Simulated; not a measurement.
# YMnO3 (P6_3/mmc): which magnetic order lies lowest

Which of a few magnetic orders of YMnO3 (P6_3/mmc) is lowest at one geometry?

Computed with an electronic-structure code (DFT PBE, scalar-relativistic, plane waves, PAW, unless a step's input says otherwise).

## (1) The structure to begin with

Symmetry: P6_3/mmc, No. 194, hexagonal system. Conventional cell: a = 3.605 Å, b = 3.605 Å, c = 11.304 Å, α = 90.00°, β = 90.00°, γ = 120.00°. Y (site symmetry -3m) is surrounded by 6 O at 2.29 Å. Mn (site symmetry -6m2) is surrounded by 5 O at 1.87 to 2.08 Å. O (site symmetry -6m2) is surrounded by 3 Mn at 2.08 Å. O (site symmetry 3m) has 1 Mn at 1.87 Å and 3 Y at 2.29 Å as nearest neighbours.

As a file:

```
CELL_PARAMETERS angstrom
3.60530 0.00000 0.00000
-1.80265 3.12228 0.00000
0.00000 0.00000 11.30439
ATOMIC_POSITIONS crystal
Y 0.00000 0.00000 0.00000
Y 0.00000 0.00000 0.50000
Mn 0.33333 0.66667 0.25000
Mn 0.66667 0.33333 0.75000
O 0.00000 0.00000 0.25000
O 0.00000 0.00000 0.75000
O 0.33333 0.66667 0.08442
O 0.66667 0.33333 0.58442
O 0.33333 0.66667 0.41558
O 0.66667 0.33333 0.91558
```

This cell comes from an earlier session at PBE: 12.725 Å³/atom at 0.00 GPa, on a 8×8×2 mesh.

## (2) Antiferromagnetic, in the cell as typed

The input, input.yaml:

```yaml
crystal:
  lattice:
    - [3.6052979861, 0.0, 0.0]
    - [-1.802648993, 3.1222796442, 0.0]
    - [0.0, 0.0, 11.3043933015]
  atoms:
    - { symbol: "Y", position: [0.0, 0.0, 0.0] }
    - { symbol: "Y", position: [0.0, 0.0, 0.5] }
    - { symbol: Mn, position: [0.3333333333, 0.6666666667, 0.25], spin: 4.0 }
    - { symbol: Mn, position: [0.6666666667, 0.3333333333, 0.75], spin: -4.0 }
    - { symbol: O, position: [0.0, 0.0, 0.25] }
    - { symbol: O, position: [0.0, 0.0, 0.75] }
    - { symbol: O, position: [0.3333333333, 0.6666666667, 0.0844243812] }
    - { symbol: O, position: [0.6666666667, 0.3333333333, 0.5844243812] }
    - { symbol: O, position: [0.3333333333, 0.6666666667, 0.4155756188] }
    - { symbol: O, position: [0.6666666667, 0.3333333333, 0.9155756188] }
basis:
  ecutwfc: 420
  ecutrho_ratio: 4
kpoints:
  mp_grid: { grid: [8, 8, 2] }
hamiltonian:
  xc: pbe
scf:
  occupations: { method: gaussian, width: 0.05 }
  lower_state_search: "off"
output:
  forces: true
  stress: true
  eigenvalues: true
  populations: true
magnetization:
  spin_polarized: true
```

The run is started by

```
$ dft run input.yaml --threads 4 --pin off --max-ram 10240MiB --backend cpu --events-out ev --progress --plain --runs-dir out
```

The program printed:

```text
Warning: RAYON_NUM_THREADS=4 ignored (pool sized by the plan → 4); use --threads N
Engine: dft, aarch64-unknown-linux-gnu
Pseudopotentials: kind: paw
Pseudopotential: Y, paw, valence charge 11, recommended cutoff 420 eV (normal), Y.paw
Pseudopotential: Mn, paw, valence charge 15, recommended cutoff 420 eV (normal), Mn.paw
Pseudopotential: O, paw, valence charge 6, recommended cutoff 420 eV (normal), O.paw
Functional definition: PBE
  parameter kappa = 0.804
  parameter beta = 0.06672455060314922
  exchange = pbe_x(kappa = kappa, mu = beta*pi^2/3)
  correlation = pbe_c(beta = beta)
Crystal: 10 atoms, lattice volume = 127.251 Å³
Basis set: ecut = 420 eV, 2473 PW (Γ), exchange–correlation on 50×50×160 points (8 copies of the dense FFT grid, shifted against one another)
Bands: 58, of which v1, the nominal top of the filled ones, is band 44 counted from 1 (43 counted from 0)
Symmetry: 12 space group operations
Space group: P-6m2 (ITA 187), of the structure as read, at distance tolerance 5.0e-5 Å
Magnetic group: BNS 194.267 (UNI 1497), of the structure as read, at distance tolerance 5.0e-5 Å
k-points: 20 of 128 (time reversal used)
Non-local potential: Y, projectors of the file, l = 0: 3, l = 1: 2, l = 2: 2, l = 3: 1
Non-local potential: Mn, projectors of the file, l = 0: 3, l = 1: 2, l = 2: 3, l = 3: 1
Non-local potential: O, projectors of the file, l = 0: 2, l = 1: 2, l = 2: 1
PAW form: soft (Blöchl's): semilocal exchange-correlation on the pseudo side does not see the compensation charge
PAW one-centre angular grid: Y, 590 points (default); XC on 64 Gauss nodes
PAW one-centre angular grid: Mn, 590 points (default); XC on 64 Gauss nodes
PAW one-centre angular grid: O, 110 points (default); XC on 64 Gauss nodes
Initial density: superposition of atomic densities (chi_scale 0.1, normalization cell, long waves kept (reshape's long-wave potential 0.01 eV rms))
Starting moments: Σ|m| = 8 μB on 2 of 10 sites
Starting magnetic order: antiferromagnet; an inversion exchanges its spin sublattices: spin-degenerate at every k-point
Initial wavefunctions: pseudopotential atomic-orbital guess
Functional: x = pbe(κ = 0.804, μ = 0.2195149727645171), c = pbe(β = 0.06672455060314922)
SCF iter   1: F=—  HF=-18915.035960 eV  |F-HF|=—  |Δ(HF+E_count)|=         —  Δρ=9.14e-2 (↑9.14e-2 ↓9.14e-2)  dr2=3.92e1  dr2_m=6.25e-1  M=-0.000 μB ∫|m|=6.996 μB  β_m=0.30  ethr=3.10e-3  ⟨swp⟩=5.3  Hψ=7456  notcnv=0  defer=18
preconditioner: auto → Kerker (q_TF=auto, 2.566 Å⁻¹)  [metal: Δε(μ)=0.031 eV  Ē_g=12.676 eV  σ=0.050 eV  W_gap=0.33  n_scr=38 (ndim 8)  ℏωp=27.1 eV  f_vac=0.000  D(μ)=6.87/eV (n_scr^D=64)]
spin=Collinear: Kerker preconditioning applied to the charge; magnetization (m = ρ↑ − ρ↓) channel mixes plain (no charge-response kernel on spin).
SCF iter   2: F=—  HF=-18911.451155 eV  |F-HF|=—  |Δ(HF+E_count)|=    3.58e0  Δρ=3.26e-2 (↑3.26e-2 ↓3.26e-2)  dr2=3.54e0  dr2_m=3.78e-1  M=0.000 μB ∫|m|=8.154 μB  β_m=0.30  ethr=3.10e-3  ⟨swp⟩=3.0  Hψ=4834  notcnv=0  defer=360
Mixer restart at iter 2: flushing history
preconditioner: auto → Resta (q_TF=auto, 2.566 Å⁻¹)  ε∞=5.2  [insulator: Δε(μ)=0.187 eV  Ē_g=13.279 eV  σ=0.050 eV  W_gap=0.53  n_scr=38 (ndim 8)  ℏωp=27.1 eV  f_vac=0.000  D(μ)=0.92/eV (n_scr^D=4)  ε∞_Penn≈5.2]
spin=Collinear: Resta preconditioning applied to the charge; magnetization (m = ρ↑ − ρ↓) channel mixes plain (no charge-response kernel on spin).
spin-set hold released at iteration 2 (the charge has settled, or the pull on large starting moments outlasts its swing): the magnetisation degrees of freedom join the quasi-Newton model from the next iteration; the mixer history was flushed
SCF iter   3: F=—  HF=-18911.147191 eV  |F-HF|=—  |Δ(HF+E_count)|=   3.04e-1  Δρ=1.95e-2 (↑1.95e-2 ↓1.95e-2)  dr2=1.25e0  dr2_m=1.85e-1  M=-0.000 μB ∫|m|=8.151 μB  β_m=0.43  ethr=3.10e-3  ⟨swp⟩=2.5  Hψ=3227  notcnv=0  defer=340
SCF iter   4: F=—  HF=-18911.164340 eV  |F-HF|=—  |Δ(HF+E_count)|=   1.71e-2  Δρ=1.17e-2 (↑1.17e-2 ↓1.17e-2)  dr2=5.53e-1  dr2_m=4.21e-2  M=-0.000 μB ∫|m|=8.151 μB  β_m=0.50  ethr=1.42e-3  ⟨swp⟩=2.0  Hψ=2390  notcnv=0  defer=340
SCF iter   5: F=—  HF=-18911.183243 eV  |F-HF|=—  |Δ(HF+E_count)|=   1.89e-2  Δρ=2.82e-3 (↑2.81e-3 ↓2.82e-3)  dr2=4.21e-2  dr2_m=1.48e-3  M=0.000 μB ∫|m|=8.149 μB  β_m=0.70  ethr=6.29e-4  ⟨swp⟩=3.0  Hψ=3810  notcnv=0  defer=318
SCF iter   6: F=—  HF=-18911.198041 eV  |F-HF|=—  |Δ(HF+E_count)|=   1.48e-2  Δρ=1.56e-3 (↑1.56e-3 ↓1.48e-3)  dr2=7.73e-3  dr2_m=7.31e-4  M=-0.001 μB ∫|m|=8.144 μB  β_m=0.72  ethr=4.79e-5  ⟨swp⟩=2.3  Hψ=3178  notcnv=0  defer=314
SCF iter   7: F=—  HF=-18911.202548 eV  |F-HF|=—  |Δ(HF+E_count)|=   4.51e-3  Δρ=7.86e-4 (↑7.86e-4 ↓7.26e-4)  dr2=2.86e-3  dr2_m=3.25e-5  M=0.003 μB ∫|m|=8.143 μB  β_m=0.78  ethr=8.78e-6  ⟨swp⟩=2.0  Hψ=3990  notcnv=0  defer=314
SCF iter   8: F=—  HF=-18911.203574 eV  |F-HF|=—  |Δ(HF+E_count)|=   1.03e-3  Δρ=6.04e-4 (↑4.70e-4 ↓6.04e-4)  dr2=1.51e-3  dr2_m=4.33e-5  M=-0.006 μB ∫|m|=8.143 μB  β_m=0.69  ethr=3.25e-6  ⟨swp⟩=2.0  Hψ=3104  notcnv=0  defer=314
SCF iter   9: F=—  HF=-18911.203769 eV  |F-HF|=—  |Δ(HF+E_count)|=   1.94e-4  Δρ=4.09e-4 (↑4.09e-4 ↓3.89e-4)  dr2=9.81e-4  dr2_m=4.83e-5  M=0.007 μB ∫|m|=8.143 μB  β_m=0.50  ethr=1.71e-6  ⟨swp⟩=2.0  Hψ=3580  notcnv=0  defer=314
SCF iter  10: F=—  HF=-18911.203717 eV  |F-HF|=—  |Δ(HF+E_count)|=   5.16e-5  Δρ=8.45e-5 (↑8.45e-5 ↓7.58e-5)  dr2=2.78e-5  dr2_m=1.64e-6  M=0.001 μB ∫|m|=8.143 μB  β_m=0.75  ethr=1.11e-6  ⟨swp⟩=1.4  Hψ=2030  notcnv=0  defer=314
SCF iter  11: F=—  HF=-18911.202538 eV  |F-HF|=—  |Δ(HF+E_count)|=   1.18e-3  Δρ=4.09e-5 (↑4.09e-5 ↓4.01e-5)  dr2=5.36e-6  dr2_m=2.51e-7  M=0.000 μB ∫|m|=8.143 μB  β_m=0.88  ethr=3.16e-8  ⟨swp⟩=2.1  Hψ=4022  notcnv=0  defer=314
SCF iter  12: F=—  HF=-18911.202546 eV  |F-HF|=—  |Δ(HF+E_count)|=   7.79e-6  Δρ=3.72e-5 (↑3.70e-5 ↓3.72e-5)  dr2=5.83e-6  dr2_m=4.10e-8  M=0.000 μB ∫|m|=8.143 μB  β_m=0.88  ethr=6.10e-9  ⟨swp⟩=2.0  Hψ=3406  notcnv=0  defer=314
SCF iter  13: F=—  HF=-18911.202545 eV  |F-HF|=—  |Δ(HF+E_count)|=   5.71e-7  Δρ=8.76e-6 (↑8.76e-6 ↓8.25e-6)  dr2=2.93e-7  dr2_m=4.05e-9  M=0.000 μB ∫|m|=8.143 μB  β_m=0.78  ethr=6.10e-9  ⟨swp⟩=2.0  Hψ=3067  notcnv=0  defer=314
SCF iter  14: F=-18911.202545 eV  HF=-18911.202545 eV  |F-HF|=1.61e-8  |Δ(HF+E_count)|=   1.03e-8  Δρ=3.54e-6 (↑3.06e-6 ↓3.54e-6)  dr2=4.00e-8  dr2_m=8.27e-10  M=0.000 μB ∫|m|=8.143 μB  ethr=1.14e-10  ⟨swp⟩=11.1  Hψ=9993  notcnv=0
SCF 1 converged in 14 iterations: F = -18911.202545 eV  dr2 = 4.00e-8
SCF converged after 14 iterations
Magnetization: 0.0000 μB (44.0000 up, 44.0000 down)
Absolute magnetization: 8.1552 μB (∫|ρ↑−ρ↓|, with the PAW one-centre terms)
Spin contamination: 4.0646 ħ² per cell (⟨S²⟩ above its minimum at these occupations)
Per-site moments (μB) at R_I (Å): [(-1.2590805374296492e-7, 0.9445745409076824), (-1.2590805379750778e-7, 0.9445745409076824), (3.1433322117749385, 0.7720894153724555), (-3.1433252232818196, 0.7720894153724558), (0.06887752755752738, 0.8586269021516278), (-0.06887420048029118, 0.8586269021516278), (0.03030534266620275, 0.7720894153724555), (-0.030305726945850524, 0.7720894153724558), (0.0303053426662028, 0.7720894153724555), (-0.03030572694585093, 0.7720894153724558)]
Free energy (F): -18911.202545 eV
Harris-Foulkes:  -18911.202545 eV  (|F-HF|=1.61e-8)
Internal energy: -18911.201664 eV  (E = F + TS)
E sigma→0 (E₀):  -18911.202105 eV
Entropy (-TS):   -0.000881 eV (-0.088 meV/atom)
Fermi energy:    10.865234 eV
--- Per-component energies (eV) ---
  E_band       = -780.153646
  E_kinetic    = 2261.181944
  E_local      = -7816.618313  (includes V_loc(G=0)·N_el)
  E_nonlocal   = 877.158093
  E_hartree    = 3035.024486
  E_xc         = -1017.596418
  E_vxc        = -1255.011982  (∫ρ·V_xc dr)
  E_paw        = -9200.235072  (= ΣΔE_a)
  E_vpaw       = -916.925553  (= ΣTr[D̂ρ^β])
  E_aug_tail   = 0.014459  (compensation charges beyond the density's cutoff)
  E_ewald      = -7050.130844
  E_smearing   = -0.000881  (= −TS)
  E_closure    = -0.000000  (closes the sum)
  Σ components = -18911.202545   (vs F -18911.202545, Δ=0.00e0)
--- Forces (eV/Å), atoms counted from 1 ---
  atom   1  Y      0.00000000    -0.00000000     0.00005211
  atom   2  Y     -0.00000000    -0.00000000    -0.00005211
  atom   3  Mn     0.00000000    -0.00000000    -0.00000000
  atom   4  Mn    -0.00000000     0.00000000     0.00000000
  atom   5  O     -0.00000000     0.00000000     0.00000000
  atom   6  O      0.00000000    -0.00000000    -0.00000000
  atom   7  O     -0.00000000     0.00000000     0.00347742
  atom   8  O     -0.00000000    -0.00000000     0.00349806
  atom   9  O     -0.00000000     0.00000000    -0.00347742
  atom  10  O     -0.00000000    -0.00000000    -0.00349806
  max |Σ_I F_I| component: 6.36e-17 eV/Å
--- Stress (GPa, compression-positive) ---
       -0.024405       0.000000       0.000000
        0.000000      -0.024405      -0.000000
        0.000000      -0.000000      -0.071112
  P = ⅓ Tr σ = -0.0400 GPa (-0.400 kbar)
--- Band table (eV; the first three rows and the last of 40) ---
  k-point 0 ↑: bands = ["-71.2064", "-67.1188", "-39.9927", "-39.8868", "-39.8868", "-36.4185", "-35.6781", "-35.6781", "-31.1695", "-31.1691", "-11.6977", "-11.6284", "-10.9989", "-10.9989", "-10.9989", "-10.9989", "-8.3828", "-7.9098", "-7.5729", "-7.2726", "-6.8325", "-6.7064", "4.2873", "5.0994", "5.1632", "5.1632", "5.3464", "5.3464", "5.6783", "5.7085", "5.7085", "6.3170", "6.3439", "6.3439", "6.9321", "6.9321", "7.7693", "7.8977", "7.8977", "8.5873", "9.0152", "9.0152", "9.9632", "10.8675", "10.8675", "11.8669", "12.2599", "12.2599", "13.7609", "13.7609", "14.0820", "14.7262", "14.7262", "14.8337", "14.8337", "15.8749", "16.1985", "16.3276"]
[... 3 lines left out ...]
--- Löwdin populations: 10 sites ---
  site symbol       q [e]    m [muB]
     0      Y      9.8723    -0.0000
     1      Y      9.8723    -0.0000
     2     Mn     13.6552     3.7198
     3     Mn     13.6553    -3.7198
     4      O      6.8658     0.1269
     5      O      6.8657    -0.1269
     6      O      6.7114     0.0409
     7      O      6.7114    -0.0409
     8      O      6.7114     0.0409
     9      O      6.7114    -0.0409
  spilling = 0.004181 (of n_electrons = 88.000000)
```

Wall time 22 s (4 threads of Arm Neoverse N1, shared host); peak memory 0.6 GiB.

Read off: volume 12.725 Å³/atom, pressure -0.04 GPa, no gap, moments in the atoms' spheres Mn 3.14, -3.14; O 0.07, -0.07 μB.

In this order, neighbours among magnetic atoms: 6 of 6 parallel, 6 of 12 parallel (shell by shell, nearest first).

## (3) No spin polarisation

input.yaml: that of step 2 with these lines changed.

```diff
@@ -8,4 +8,4 @@
     - { symbol: "Y", position: [0.0, 0.0, 0.5] }
-    - { symbol: Mn, position: [0.3333333333, 0.6666666667, 0.25], spin: 4.0 }
-    - { symbol: Mn, position: [0.6666666667, 0.3333333333, 0.75], spin: -4.0 }
+    - { symbol: Mn, position: [0.3333333333, 0.6666666667, 0.25] }
+    - { symbol: Mn, position: [0.6666666667, 0.3333333333, 0.75] }
     - { symbol: O, position: [0.0, 0.0, 0.25] }
@@ -25,3 +25,2 @@
   occupations: { method: gaussian, width: 0.05 }
-  lower_state_search: "off"
 output:
@@ -30,4 +29 @@
   eigenvalues: true
-  populations: true
-magnetization:
-  spin_polarized: true
```

The run is started by

```
$ dft run input.yaml --threads 4 --pin off --max-ram 10240MiB --backend cpu --events-out ev --progress --plain --runs-dir out
```

The program printed:

```text
Warning: RAYON_NUM_THREADS=4 ignored (pool sized by the plan → 4); use --threads N
[... 10 set-up lines as earlier in the session ...]
Crystal: 10 atoms, lattice volume = 127.251 Å³
Basis set: ecut = 420 eV, 2473 PW (Γ), exchange–correlation on 50×50×160 points (8 copies of the dense FFT grid, shifted against one another)
Bands: 54, of which v1, the nominal top of the filled ones, is band 44 counted from 1 (43 counted from 0)
Symmetry: 24 space group operations
Space group: P63/mmc (ITA 194), of the structure as read, at distance tolerance 5.0e-5 Å
k-points: 20 of 128
[... 7 set-up lines as earlier in the session ...]
Initial density: superposition of atomic densities (neutral atoms: chi_scale 0, normalization atom), corrected by the library's trained network
[... 2 set-up lines as earlier in the session ...]
SCF iter   1: F=—  HF=-18907.085355 eV  |F-HF|=—  |Δ(HF+E_count)|=         —  Δρ=8.62e-3  dr2=7.07e-2  ethr=1.77e-3  ⟨swp⟩=4.9  Hψ=3701  notcnv=0  defer=14
preconditioner: auto → LDOS  [insulator: Δε(μ)=0.054 eV  Ē_g=11.720 eV  σ=0.050 eV  W_gap=0.54  n_scr=38 (ndim 8)  ℏωp=27.1 eV  f_vac=0.043  D(μ)=14.76/eV (n_scr^D=214)  ε∞_Penn≈6.4  β→1.0]
SCF iter   2: F=—  HF=-18907.107172 eV  |F-HF|=—  |Δ(HF+E_count)|=   2.18e-2  Δρ=2.10e-2  dr2=1.45e-1  ethr=8.04e-5  ⟨swp⟩=2.5  Hψ=1975  notcnv=0  defer=40
SCF iter   3: F=—  HF=-18907.082242 eV  |F-HF|=—  |Δ(HF+E_count)|=   2.49e-2  Δρ=6.74e-3  dr2=3.05e-2  ethr=8.04e-5  ⟨swp⟩=2.0  Hψ=1672  notcnv=0  defer=40
SCF iter   4: F=—  HF=-18907.078070 eV  |F-HF|=—  |Δ(HF+E_count)|=   4.17e-3  Δρ=2.26e-3  dr2=5.26e-3  ethr=3.46e-5  ⟨swp⟩=1.0  Hψ=1017  notcnv=0  defer=40
SCF iter   5: F=—  HF=-18907.077483 eV  |F-HF|=—  |Δ(HF+E_count)|=   5.87e-4  Δρ=6.43e-4  dr2=6.09e-4  ethr=5.97e-6  ⟨swp⟩=1.0  Hψ=1017  notcnv=0  defer=40
SCF iter   6: F=—  HF=-18907.077448 eV  |F-HF|=—  |Δ(HF+E_count)|=   3.50e-5  Δρ=3.50e-4  dr2=1.65e-4  ethr=6.92e-7  ⟨swp⟩=1.0  Hψ=1017  notcnv=0  defer=40
SCF iter   7: F=—  HF=-18907.077431 eV  |F-HF|=—  |Δ(HF+E_count)|=   1.65e-5  Δρ=1.81e-4  dr2=1.52e-5  ethr=1.88e-7  ⟨swp⟩=2.0  Hψ=1138  notcnv=0  defer=40
SCF iter   8: F=—  HF=-18907.077712 eV  |F-HF|=—  |Δ(HF+E_count)|=   2.81e-4  Δρ=2.54e-5  dr2=3.08e-7  ethr=1.73e-8  ⟨swp⟩=2.0  Hψ=1778  notcnv=0  defer=40
SCF iter   9: F=-18907.077712 eV  HF=-18907.077712 eV  |F-HF|=1.44e-8  |Δ(HF+E_count)|=   7.13e-8  Δρ=5.02e-6  dr2=2.22e-8  ethr=1.14e-10  ⟨swp⟩=9.6  Hψ=4409  notcnv=0
SCF 1 converged in 9 iterations: F = -18907.077712 eV  dr2 = 2.22e-8
SCF converged after 9 iterations
Free energy (F): -18907.077712 eV
Harris-Foulkes:  -18907.077712 eV  (|F-HF|=1.44e-8)
Internal energy: -18907.054280 eV  (E = F + TS)
E sigma→0 (E₀):  -18907.065996 eV
Entropy (-TS):   -0.023432 eV (-2.343 meV/atom)
Fermi energy:    10.672547 eV
--- Per-component energies (eV) ---
  E_band       = -775.127599
  E_kinetic    = 2263.666427
  E_local      = -7814.851241  (includes V_loc(G=0)·N_el)
  E_nonlocal   = 869.917292
  E_hartree    = 3034.994600
  E_xc         = -1016.434443
  E_vxc        = -1253.578691  (∫ρ·V_xc dr)
  E_paw        = -9194.230447  (= ΣΔE_a)
  E_vpaw       = -910.277816  (= ΣTr[D̂ρ^β])
  E_aug_tail   = 0.014377  (compensation charges beyond the density's cutoff)
  E_ewald      = -7050.130844
  E_smearing   = -0.023432  (= −TS)
  E_closure    = -0.000000  (closes the sum)
  Σ components = -18907.077712   (vs F -18907.077712, Δ=0.00e0)
--- Forces (eV/Å), atoms counted from 1 ---
  atom   1  Y     -0.00000000     0.00000000    -0.00000000
  atom   2  Y      0.00000000    -0.00000000     0.00000000
  atom   3  Mn    -0.00000000     0.00000000     0.00000000
  atom   4  Mn     0.00000000    -0.00000000    -0.00000000
  atom   5  O     -0.00000000     0.00000000    -0.00000000
  atom   6  O      0.00000000    -0.00000000     0.00000000
  atom   7  O     -0.00000000     0.00000000    -0.01438754
  atom   8  O      0.00000000    -0.00000000    -0.01438754
  atom   9  O     -0.00000000     0.00000000     0.01438754
  atom  10  O      0.00000000    -0.00000000     0.01438754
  max |Σ_I F_I| component: 1.91e-17 eV/Å
--- Stress (GPa, compression-positive) ---
      -10.191566       0.000000      -0.000000
        0.000000     -10.191566      -0.000000
       -0.000000      -0.000000      -0.138198
  P = ⅓ Tr σ = -6.8404 GPa (-68.404 kbar)
--- Band table (eV; the first three rows and the last of 20) ---
  k-point 0: bands = ["-69.1008", "-69.1008", "-38.0132", "-38.0131", "-37.7758", "-37.7758", "-37.7758", "-37.7758", "-31.2237", "-31.2234", "-11.7743", "-11.7009", "-11.0443", "-11.0443", "-11.0442", "-11.0442", "-8.5356", "-7.9779", "-7.9436", "-7.6237", "-6.9214", "-6.7431", "4.3892", "5.0110", "5.3232", "5.3232", "5.4066", "5.4066", "5.5431", "5.5431", "5.7341", "5.9229", "5.9229", "6.1195", "7.1381", "7.1381", "7.4442", "7.8502", "7.8502", "8.3263", "10.2387", "10.2387", "10.8292", "10.8292", "10.9657", "10.9951", "12.0413", "12.0413", "12.0663", "12.0663", "14.1342", "14.6651", "14.6651", "14.7754"]
  k-point 1: bands = ["-69.1008", "-69.1008", "-38.0132", "-38.0132", "-37.7758", "-37.7758", "-37.7758", "-37.7758", "-31.2236", "-31.2236", "-11.7384", "-11.7384", "-11.0443", "-11.0443", "-11.0443", "-11.0443", "-8.3500", "-8.3500", "-7.6888", "-7.6888", "-6.8332", "-6.8332", "4.6582", "4.6582", "5.3506", "5.3506", "5.3506", "5.3506", "5.7234", "5.7234", "5.7234", "5.7234", "5.9341", "5.9341", "7.4966", "7.4966", "7.4966", "7.4966", "7.9048", "7.9048", "10.5521", "10.5521", "10.5521", "10.5521", "10.9858", "10.9858", "12.0559", "12.0559", "12.0559", "12.0559", "14.7205", "14.7205", "14.7205", "14.7205"]
  k-point 2: bands = ["-69.1007", "-69.1007", "-38.0131", "-38.0130", "-37.7776", "-37.7776", "-37.7762", "-37.7762", "-31.2150", "-31.2147", "-11.7239", "-11.6544", "-11.2806", "-11.2705", "-11.0657", "-11.0657", "-8.3535", "-7.9483", "-7.6884", "-7.5187", "-7.0329", "-6.8524", "4.4484", "5.1456", "5.2259", "5.2869", "5.3687", "5.3733", "5.5026", "5.5125", "5.6041", "6.0872", "6.3695", "6.4108", "6.5717", "7.0625", "7.5574", "7.7889", "7.9619", "8.1137", "10.2585", "10.3903", "10.7688", "10.7978", "11.0876", "11.1123", "11.8582", "11.8843", "11.9665", "11.9832", "14.4436", "14.5156", "14.7052", "14.8787"]
  k-point 19: bands = ["-69.1001", "-69.1001", "-38.0121", "-38.0121", "-37.7865", "-37.7865", "-37.7820", "-37.7820", "-31.1571", "-31.1571", "-12.0110", "-12.0110", "-11.6576", "-11.6576", "-11.3042", "-11.3042", "-7.7385", "-7.7385", "-7.3182", "-7.3182", "-6.8457", "-6.8457", "4.8756", "4.8756", "5.2793", "5.2793", "5.3196", "5.3196", "5.7556", "5.7556", "6.0724", "6.0724", "6.5010", "6.5010", "7.0834", "7.0834", "7.4756", "7.4756", "8.1833", "8.1833", "9.6685", "9.6685", "10.4798", "10.4798", "10.5299", "10.5299", "10.9528", "10.9528", "12.8067", "12.8067", "14.9840", "14.9840", "15.3092", "15.3092"]
```

Wall time 4.7 s (4 threads of Arm Neoverse N1, shared host); peak memory 0.54 GiB.

Result: volume 12.725 Å³/atom, pressure -6.84 GPa, metallic.

## (4) The orders side by side

```
                                  order  above the lowest (meV/atom)  largest moment (μB)  pressure (GPa)  gap on the mesh (eV)  order kept
                          ferromagnetic                          0.3                 3.15             0.0                  0.00         yes
antiferromagnetic, in the cell as typed                          0.0                 3.14             0.0                  0.00         yes
                   no spin polarisation                        413.6                 0.00            -6.8                  0.00         yes
```

The first row is the run of the earlier session that started with parallel moments (-1891.1199 eV/atom).

The work goes on in this order: antiferromagnetic, in the cell as typed, the lowest.

(Part 1 of 2 ends here.)
